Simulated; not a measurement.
What does this script print? It uses an electronic-structure code through its Python package.

`run_convert.py`
```python
"""Write the input file for Y2MgS4 without running it."""

import dft
from ase import Atoms


def main() -> None:
    atoms = Atoms(
        ["Y", "Y", "Y", "Y", "Mg", "Mg", "S", "S", "S", "S", "S", "S", "S", "S"],
        scaled_positions=[
            (0.875, 0.757623, 0.382623),
            (0.507623, 0.125, 0.882623),
            (0.375, 0.492377, 0.617377),
            (0.242377, 0.625, 0.117377),
            (0.0, 0.0, 0.0),
            (0.75, 0.25, 0.5),
            (0.508102, 0.378521, 0.262148),
            (0.754046, 0.491898, 0.870419),
            (0.116373, 0.245954, 0.737852),
            (0.621479, 0.883627, 0.129581),
            (0.241898, 0.004046, 0.370419),
            (0.995954, 0.366373, 0.237852),
            (0.633627, 0.871479, 0.629581),
            (0.128521, 0.758102, 0.762148),
        ],
        cell=[
            (-4.10285, 4.10285, 4.267317),
            (4.10285, -4.10285, 4.267317),
            (4.10285, 4.10285, -4.267317),
        ],
        pbc=True,
    )
    system = dft.Crystal.from_ase(atoms)

    calculation = (
        system.calculation()
        .scf(tolerance=1e-08, algorithm="density_mixing")
        .initial_density(normalization="cell")
        .kpoints(2)  # the mesh must be finer for metals
        .basis(380)  # cutoff of the orbital basis
        .functional("lda")
        .mixing("broyden", beta=0.1)
        .occupations("fixed")  # whole-number filling, right only where there is a gap
        .phonons("dfpt", mesh=2)
    )
    print(calculation.to_yaml(atoms="all"))


if __name__ == "__main__":
    main()
```

`python run_convert.py` gives:
```text
crystal:
  lattice:
    - [-4.10285, 4.10285, 4.267317]
    - [4.10285, -4.10285, 4.267317]
    - [4.10285, 4.10285, -4.267317]
  atoms:
    - { symbol: "Y", position: [0.875, 0.757623, 0.382623] }
    - { symbol: "Y", position: [0.507623, 0.12500000000000006, 0.882623] }
    - { symbol: "Y", position: [0.375, 0.492377, 0.617377] }
    - { symbol: "Y", position: [0.24237700000000006, 0.625, 0.11737700000000001] }
    - { symbol: Mg, position: [0.0, 0.0, 0.0] }
    - { symbol: Mg, position: [0.75, 0.25, 0.5] }
    - { symbol: S, position: [0.508102, 0.37852099999999994, 0.262148] }
    - { symbol: S, position: [0.754046, 0.491898, 0.870419] }
    - { symbol: S, position: [0.11637299999999996, 0.245954, 0.737852] }
    - { symbol: S, position: [0.6214790000000001, 0.8836270000000002, 0.129581] }
    - { symbol: S, position: [0.24189799999999997, 0.004045999999999987, 0.370419] }
    - { symbol: S, position: [0.995954, 0.36637299999999995, 0.23785199999999998] }
    - { symbol: S, position: [0.6336269999999999, 0.871479, 0.629581] }
    - { symbol: S, position: [0.128521, 0.7581020000000002, 0.762148] }
basis:
  ecutwfc: 380.0
kpoints:
  mp_grid:
    grid: [2, 2, 2]
hamiltonian:
  xc: lda
scf:
  algorithm: density_mixing
  convergence:
    dr2_threshold: 1.0e-08
  mixing:
    algorithm: broyden
    beta: 0.1
  occupations:
    method: fixed
  initial_density:
    normalization: cell
phonons:
  method: dfpt
  qmesh: [2, 2, 2]
```

The input is only written out: it wasn't run, and its settings aren't tested. The structure comes from a database and needn't be a stable phase.

Timing: the run behind this (14 atoms in its input) took 0.4 s of wall time on one thread of Arm Neoverse V2. The host was shared, and the program was a development build.
